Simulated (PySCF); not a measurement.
# From one method to the next for KBr

Aim: see what other levels and later steps give for KBr.

Method: method and basis as typed in the scripts; program: PySCF 2.14.0.

4 further runs of the same task are left out: 4 that didn't finish.

## (1) The starting structure

KBr: 2 atoms, charge 0, spin multiplicity 1.

Bond lengths: K1–Br2 2.988 Å.

## (2) The base run

input.py reads:

```python
from pyscf import gto, scf

mol = gto.M(
    atom='K 0 0 0; Br 0 0 2.988',
    basis='crenbl',
    ecp={'K': 'crenbl', 'Br': 'crenbl'},
    charge=0,
    spin=0,
    verbose=4,
)
mf = scf.RHF(mol)
mf.kernel()
mf.dip_moment()
print('orbital energies (hartree):', mf.mo_energy[..., max(0, mol.nelec[1]-3):mol.nelec[0]+3].round(4))
```

Command:

```bash
python input.py
```

Standard output:

```text
PySCF version 2.14.0

[INPUT] verbose = 4
[INPUT] num. atoms = 2
[INPUT] num. electrons = 26
[INPUT] charge = 0
[INPUT] spin (= nelec alpha-beta = 2S) = 0
[INPUT] symmetry False subgroup None
[INPUT] Mole.unit = angstrom
[INPUT] Symbol           X                Y                Z      unit          X                Y                Z       unit  Magmom
[INPUT]  1 K      0.000000000000   0.000000000000   0.000000000000 AA    0.000000000000   0.000000000000   0.000000000000 Bohr   0.0
[INPUT]  2 Br     0.000000000000   0.000000000000   2.988000000000 AA    0.000000000000   0.000000000000   5.646501660200 Bohr   0.0

nuclear repulsion = 27.0964234507229
number of shells = 19
number of NR pGTOs = 49
number of NR cGTOs = 49
basis = crenbl
ecp = {'K': 'crenbl', 'Br': 'crenbl'}

******** <class 'pyscf.scf.hf.RHF'> ********
method = RHF
initial guess = minao
damping factor = 0
level_shift factor = 0
DIIS = <class 'pyscf.scf.diis.CDIIS'>
diis_start_cycle = 1
diis_space = 8
diis_damp = 0
SCF conv_tol = 1e-09
SCF conv_tol_grad = None
SCF max_cycles = 50
direct_scf = True
direct_scf_tol = 1e-13
Set gradient conv threshold to 3.16228e-05
Initial guess from minao.
init E= -134.953486861784
  HOMO = -0.494068235296676  LUMO = -0.104832178842425  gap/eV = 10.59165
cycle= 1 E= -180.991223173402  delta_E=  -46  |g|= 1.53  |ddm|= 6.22
  HOMO = -0.259180811317726  LUMO = -0.00182609932224764  gap/eV = 7.00298
cycle= 2 E= -181.072855588693  delta_E= -0.0816  |g|= 0.265  |ddm|= 0.608
  HOMO = -0.279896490573539  LUMO = -0.0001696718503017  gap/eV = 7.61175
cycle= 3 E= -181.076312167198  delta_E= -0.00346  |g|= 0.063  |ddm|= 0.107
  HOMO = -0.283682403459424  LUMO = -5.53963830363102e-05  gap/eV = 7.71788
cycle= 4 E= -181.076534341432  delta_E= -0.000222  |g|= 0.00526  |ddm|= 0.0424
  HOMO = -0.282991782101072  LUMO = 6.32755753429137e-05  gap/eV = 7.70232
cycle= 5 E= -181.076549974487  delta_E= -1.56e-05  |g|= 0.00148  |ddm|= 0.0172
  HOMO = -0.283620464295083  LUMO = 0.000133335976237436  gap/eV = 7.72133
cycle= 6 E= -181.076552103793  delta_E= -2.13e-06  |g|= 0.000353  |ddm|= 0.00618
  HOMO = -0.28374385971496  LUMO = 0.000161671866474311  gap/eV = 7.72546
cycle= 7 E= -181.07655235255  delta_E= -2.49e-07  |g|= 4.81e-05  |ddm|= 0.0021
  HOMO = -0.283770728149447  LUMO = 0.000163453470260588  gap/eV = 7.72624
cycle= 8 E= -181.076552355479  delta_E= -2.93e-09  |g|= 5.55e-06  |ddm|= 0.00019
  HOMO = -0.283769085414039  LUMO = 0.00016342805050984  gap/eV = 7.72620
cycle= 9 E= -181.076552355505  delta_E= -2.51e-11  |g|= 6.76e-07  |ddm|= 3.1e-05
  HOMO = -0.283769308295491  LUMO = 0.0001634158189181  gap/eV = 7.72620
Extra cycle  E= -181.076552355505  delta_E= -5.12e-13  |g|= 1.95e-07  |ddm|= 4.36e-06
converged SCF energy = -181.076552355505
Dipole moment(X, Y, Z, Debye): -0.00000,  0.00000, -13.32636
orbital energies (hartree): [-2.921e-01 -2.838e-01 -2.838e-01  2.000e-04  8.140e-02  5.870e-01]
```

Wall time 0.87 s (1 thread, shared host).

Base result: E(SCF) = -181.076552 Eh, 9 cycles, μ = 13.33 D.

The bond length is a typed value, not an optimised one.

## (3) O3lyp (RKS)

Run 1 changes functional: none (Hartree–Fock) → o3lyp; SCF type: RHF → RKS; step after the SCF: none → analyze.

Edit input.py of step 2 so:

```diff
@@ -1,2 +1,2 @@
-from pyscf import gto, scf
+from pyscf import gto, dft
 
@@ -10,4 +10,5 @@
 )
-mf = scf.RHF(mol)
+mf = dft.RKS(mol, xc='o3lyp')
 mf.kernel()
+mf.mulliken_pop()
 mf.dip_moment()
```

Command:

```bash
python input.py
```

Standard output:

```text
[... 20 set-up lines left out, the same as in an earlier log ...]
******** <class 'pyscf.dft.rks.RKS'> ********
method = RKS
[... 12 set-up lines left out, the same as in an earlier log ...]
XC library pyscf.dft.libxc version 7.0.0
    S. Lehtola, C. Steigemann, M. J.T. Oliveira, and M. A.L. Marques.,  SoftwareX 7, 1–5 (2018)
XC functionals = o3lyp
    W.-M. Hoe, A. J. Cohen, and N. C. Handy.,  Chem. Phys. Lett. 341, 319–328 (2001)
    A. J. Cohen and N. C. Handy.,  Mol. Phys. 99, 607 (2001)
radial grids:
    Treutler-Ahlrichs [JCP 102, 346 (1995); DOI:10.1063/1.469408] (M4) radial grids
[... 1 set-up line left out, the same as in an earlier log ...]
becke partition: Becke, JCP 88, 2547 (1988); DOI:10.1063/1.454033
pruning grids: <function nwchem_prune>
grids dens level: 3
symmetrized grids: False
atomic radii adjust function: <function treutler_atomic_radii_adjust>
small_rho_cutoff = 0
[... 2 set-up lines left out, the same as in an earlier log ...]
tot grids = 40464
init E= -139.232190377171
  HOMO = -0.445073946829114  LUMO = -0.136575681426075  gap/eV = 8.39467
cycle= 1 E= -184.536045973  delta_E= -45.3  |g|= 0.627  |ddm|= 5.61
  HOMO = -0.048338897330481  LUMO = -0.0421118104759173  gap/eV = 0.16945
cycle= 2 E= -184.233809648032  delta_E= 0.302  |g|= 0.764  |ddm|= 3.74
  HOMO = -0.245942242648093  LUMO = -0.0606289794154486  gap/eV = 5.04263
cycle= 3 E= -184.600506243153  delta_E= -0.367  |g|= 0.239  |ddm|= 3.53
  HOMO = -0.180947192764879  LUMO = -0.0679721499145471  gap/eV = 3.07421
cycle= 4 E= -184.617752042861  delta_E= -0.0172  |g|= 0.0474  |ddm|= 0.417
  HOMO = -0.156360591929379  LUMO = -0.0750613328644563  gap/eV = 2.21227
cycle= 5 E= -184.619301541732  delta_E= -0.00155  |g|= 0.00751  |ddm|= 0.283
  HOMO = -0.157957956982321  LUMO = -0.0735928725496455  gap/eV = 2.29569
cycle= 6 E= -184.619325318704  delta_E= -2.38e-05  |g|= 0.00135  |ddm|= 0.033
  HOMO = -0.158205105781927  LUMO = -0.0736772879096517  gap/eV = 2.30012
cycle= 7 E= -184.619325764653  delta_E= -4.46e-07  |g|= 0.00023  |ddm|= 0.00256
  HOMO = -0.158297188869787  LUMO = -0.0737131902682919  gap/eV = 2.30165
cycle= 8 E= -184.619325786621  delta_E= -2.2e-08  |g|= 1.53e-05  |ddm|= 0.00105
  HOMO = -0.158298789623777  LUMO = -0.0737157905169239  gap/eV = 2.30162
cycle= 9 E= -184.619325786665  delta_E= -4.43e-11  |g|= 4.8e-06  |ddm|= 5.12e-05
  HOMO = -0.158301972163173  LUMO = -0.0737157826114259  gap/eV = 2.30171
Extra cycle  E= -184.619325786665  delta_E= 3.41e-13  |g|= 5.33e-06  |ddm|= 4.81e-05
converged SCF energy = -184.619325786665
 ** Mulliken pop  **
pop of  0 K 3s           -0.29657
pop of  0 K 4s            1.18398
pop of  0 K 5s            1.10764
pop of  0 K 6s            0.26100
pop of  0 K 7s           -0.06887
pop of  0 K 3px          -0.01074
pop of  0 K 3py          -0.01074
pop of  0 K 3pz          -0.01087
pop of  0 K 4px           0.59739
pop of  0 K 4py           0.59739
pop of  0 K 4pz           0.60544
pop of  0 K 5px           0.85098
pop of  0 K 5py           0.85098
pop of  0 K 5pz           0.85120
pop of  0 K 6px           0.56458
pop of  0 K 6py           0.56458
pop of  0 K 6pz           0.56046
pop of  1 Br 4s          -0.44018
pop of  1 Br 5s           1.23083
pop of  1 Br 6s           1.20890
pop of  1 Br 4px         -0.02996
pop of  1 Br 4py         -0.02996
pop of  1 Br 4pz         -0.02759
pop of  1 Br 5px          0.90932
pop of  1 Br 5py          0.90932
pop of  1 Br 5pz          0.84146
pop of  1 Br 6px          1.11843
pop of  1 Br 6py          1.11843
pop of  1 Br 6pz          0.99321
pop of  1 Br 3dxy         0.03230
pop of  1 Br 3dyz         0.03228
pop of  1 Br 3dz^2        0.03227
pop of  1 Br 3dxz         0.03228
pop of  1 Br 3dx2-y2      0.03230
pop of  1 Br 4dxy         0.38697
pop of  1 Br 4dyz         0.38675
pop of  1 Br 4dz^2        0.38666
pop of  1 Br 4dxz         0.38675
pop of  1 Br 4dx2-y2      0.38697
pop of  1 Br 5dxy         1.00220
pop of  1 Br 5dyz         1.00181
pop of  1 Br 5dz^2        1.00163
pop of  1 Br 5dxz         1.00181
pop of  1 Br 5dx2-y2      1.00219
pop of  1 Br 6dxy         0.57853
pop of  1 Br 6dyz         0.57915
pop of  1 Br 6dz^2        0.57939
pop of  1 Br 6dxz         0.57915
pop of  1 Br 6dx2-y2      0.57854
 ** Mulliken atomic charges  **
charge of    0K =      0.80217
charge of    1Br =     -0.80217
Dipole moment(X, Y, Z, Debye):  0.00000, -0.00000, -11.94458
orbital energies (hartree): [-0.175  -0.1583 -0.1583 -0.0737  0.0288  0.4086]
```

Run time: 1.9 s. Hardware: 1 thread, shared host.

This run: E(SCF) = -184.619326 Eh, 9 cycles, μ = 11.94 D.

## (4) UHF

Run 2 changes SCF type: RHF → UHF.

input.py reads:

```python
from pyscf import gto, scf

mol = gto.M(
    atom='K 0 0 0; Br 0 0 2.988',
    basis='crenbl',
    ecp={'K': 'crenbl', 'Br': 'crenbl'},
    charge=0,
    spin=0,
    verbose=4,
)
mf = scf.UHF(mol)
mf.kernel()
mf.dip_moment()
print('orbital energies (hartree):', [e[max(0, n-3):n+3].round(4) for e, n in zip(mf.mo_energy, mol.nelec)])
```

Command:

```bash
python input.py
```

Standard output:

```text
[... 20 set-up lines left out, the same as in an earlier log ...]
******** <class 'pyscf.scf.uhf.UHF'> ********
method = UHF
[... 12 set-up lines left out, the same as in an earlier log ...]
number electrons alpha = 13  beta = 13
[... 1 set-up line left out, the same as in an earlier log ...]
init E= -134.919935249047
[... the frontier-level lines of each cycle are left out ...]
cycle= 1 E= -180.990649692311  delta_E= -46.1  |g|= 1.08  |ddm|= 4.39
cycle= 2 E= -181.072855745758  delta_E= -0.0822  |g|= 0.187  |ddm|= 0.435
cycle= 3 E= -181.07630758393  delta_E= -0.00345  |g|= 0.0442  |ddm|= 0.0775
cycle= 4 E= -181.076532211765  delta_E= -0.000225  |g|= 0.0038  |ddm|= 0.0305
cycle= 5 E= -181.076549574543  delta_E= -1.74e-05  |g|= 0.00111  |ddm|= 0.0127
cycle= 6 E= -181.076552054505  delta_E= -2.48e-06  |g|= 0.000273  |ddm|= 0.00468
cycle= 7 E= -181.076552349751  delta_E= -2.95e-07  |g|= 4.36e-05  |ddm|= 0.00163
cycle= 8 E= -181.076552354634  delta_E= -4.88e-09  |g|= 1.55e-05  |ddm|= 0.000181
cycle= 9 E= -181.07655235537  delta_E= -7.36e-10  |g|= 6.02e-06  |ddm|= 8.41e-05
Extra cycle  E= -181.076552355456  delta_E= -8.63e-11  |g|= 3.6e-06  |ddm|= 1.99e-05
converged SCF energy = -181.076552355456  <S^2> = 5.6594018e-10  2S+1 = 1
Dipole moment(X, Y, Z, Debye):  0.00000, -0.00000, -13.32634
orbital energies (hartree): [array([-2.921e-01, -2.838e-01, -2.838e-01,  2.000e-04,  8.140e-02,
        5.870e-01]), array([-2.921e-01, -2.838e-01, -2.838e-01,  2.000e-04,  8.140e-02,
        5.870e-01])]
```

Wall time 0.89 s (1 thread, shared host).

Outcome: E(SCF) = -181.076552 Eh (no change), 9 cycles, μ = 13.33 D.

## (5) Population analysis

Run 3 changes step after the SCF: none → analyze.

Edit input.py of step 2 so:

```diff
@@ -12,2 +12,3 @@
 mf.kernel()
+mf.mulliken_pop()
 mf.dip_moment()
```

Command:

```bash
python input.py
```

Standard output:

```text
[... 36 set-up lines left out, the same as in an earlier log ...]
init E= -134.953486861784
  HOMO = -0.494068235296676  LUMO = -0.104832178842425  gap/eV = 10.59165
cycle= 1 E= -180.991223173402  delta_E=  -46  |g|= 1.53  |ddm|= 6.22
  HOMO = -0.259180811317726  LUMO = -0.00182609932224764  gap/eV = 7.00298
cycle= 2 E= -181.072855588693  delta_E= -0.0816  |g|= 0.265  |ddm|= 0.608
  HOMO = -0.279896490573539  LUMO = -0.0001696718503017  gap/eV = 7.61175
cycle= 3 E= -181.076312167198  delta_E= -0.00346  |g|= 0.063  |ddm|= 0.107
  HOMO = -0.283682403459424  LUMO = -5.53963830363102e-05  gap/eV = 7.71788
cycle= 4 E= -181.076534341432  delta_E= -0.000222  |g|= 0.00526  |ddm|= 0.0424
  HOMO = -0.282991782101072  LUMO = 6.32755753429137e-05  gap/eV = 7.70232
cycle= 5 E= -181.076549974487  delta_E= -1.56e-05  |g|= 0.00148  |ddm|= 0.0172
  HOMO = -0.283620464295083  LUMO = 0.000133335976237436  gap/eV = 7.72133
cycle= 6 E= -181.076552103793  delta_E= -2.13e-06  |g|= 0.000353  |ddm|= 0.00618
  HOMO = -0.28374385971496  LUMO = 0.000161671866474311  gap/eV = 7.72546
cycle= 7 E= -181.07655235255  delta_E= -2.49e-07  |g|= 4.81e-05  |ddm|= 0.0021
  HOMO = -0.283770728149447  LUMO = 0.000163453470260588  gap/eV = 7.72624
cycle= 8 E= -181.076552355479  delta_E= -2.93e-09  |g|= 5.55e-06  |ddm|= 0.00019
  HOMO = -0.283769085414039  LUMO = 0.00016342805050984  gap/eV = 7.72620
cycle= 9 E= -181.076552355505  delta_E= -2.51e-11  |g|= 6.76e-07  |ddm|= 3.1e-05
  HOMO = -0.283769308295491  LUMO = 0.0001634158189181  gap/eV = 7.72620
Extra cycle  E= -181.076552355505  delta_E= -5.12e-13  |g|= 1.95e-07  |ddm|= 4.36e-06
converged SCF energy = -181.076552355505
 ** Mulliken pop  **
pop of  0 K 3s           -0.29080
pop of  0 K 4s            1.15421
pop of  0 K 5s            1.12979
pop of  0 K 6s            0.12290
pop of  0 K 7s           -0.03278
pop of  0 K 3px          -0.01047
pop of  0 K 3py          -0.01047
pop of  0 K 3pz          -0.01064
pop of  0 K 4px           0.58832
pop of  0 K 4py           0.58832
pop of  0 K 4pz           0.59814
pop of  0 K 5px           0.85372
pop of  0 K 5py           0.85372
pop of  0 K 5pz           0.85612
pop of  0 K 6px           0.56999
pop of  0 K 6py           0.56999
pop of  0 K 6pz           0.56747
pop of  1 Br 4s          -0.41561
pop of  1 Br 5s           1.13289
pop of  1 Br 6s           1.27637
pop of  1 Br 4px         -0.02902
pop of  1 Br 4py         -0.02902
pop of  1 Br 4pz         -0.02803
pop of  1 Br 5px          0.91814
pop of  1 Br 5py          0.91814
pop of  1 Br 5pz          0.88723
pop of  1 Br 6px          1.10932
pop of  1 Br 6py          1.10932
pop of  1 Br 6pz          1.05281
pop of  1 Br 3dxy         0.03151
pop of  1 Br 3dyz         0.03150
pop of  1 Br 3dz^2        0.03149
pop of  1 Br 3dxz         0.03150
pop of  1 Br 3dx2-y2      0.03151
pop of  1 Br 4dxy         0.37616
pop of  1 Br 4dyz         0.37604
pop of  1 Br 4dz^2        0.37596
pop of  1 Br 4dxz         0.37604
pop of  1 Br 4dx2-y2      0.37616
pop of  1 Br 5dxy         0.98771
pop of  1 Br 5dyz         0.98746
pop of  1 Br 5dz^2        0.98730
pop of  1 Br 5dxz         0.98746
pop of  1 Br 5dx2-y2      0.98771
pop of  1 Br 6dxy         0.60461
pop of  1 Br 6dyz         0.60500
pop of  1 Br 6dz^2        0.60517
pop of  1 Br 6dxz         0.60500
pop of  1 Br 6dx2-y2      0.60461
 ** Mulliken atomic charges  **
charge of    0K =      0.90245
charge of    1Br =     -0.90245
Dipole moment(X, Y, Z, Debye): -0.00000,  0.00000, -13.32636
orbital energies (hartree): [-2.921e-01 -2.838e-01 -2.838e-01  2.000e-04  8.140e-02  5.870e-01]
```

Wall time 0.83 s (1 thread, shared host).

This run: E(SCF) = -181.076552 Eh (no change), 9 cycles, μ = 13.33 D.

(Continued in part 2 of 2.)
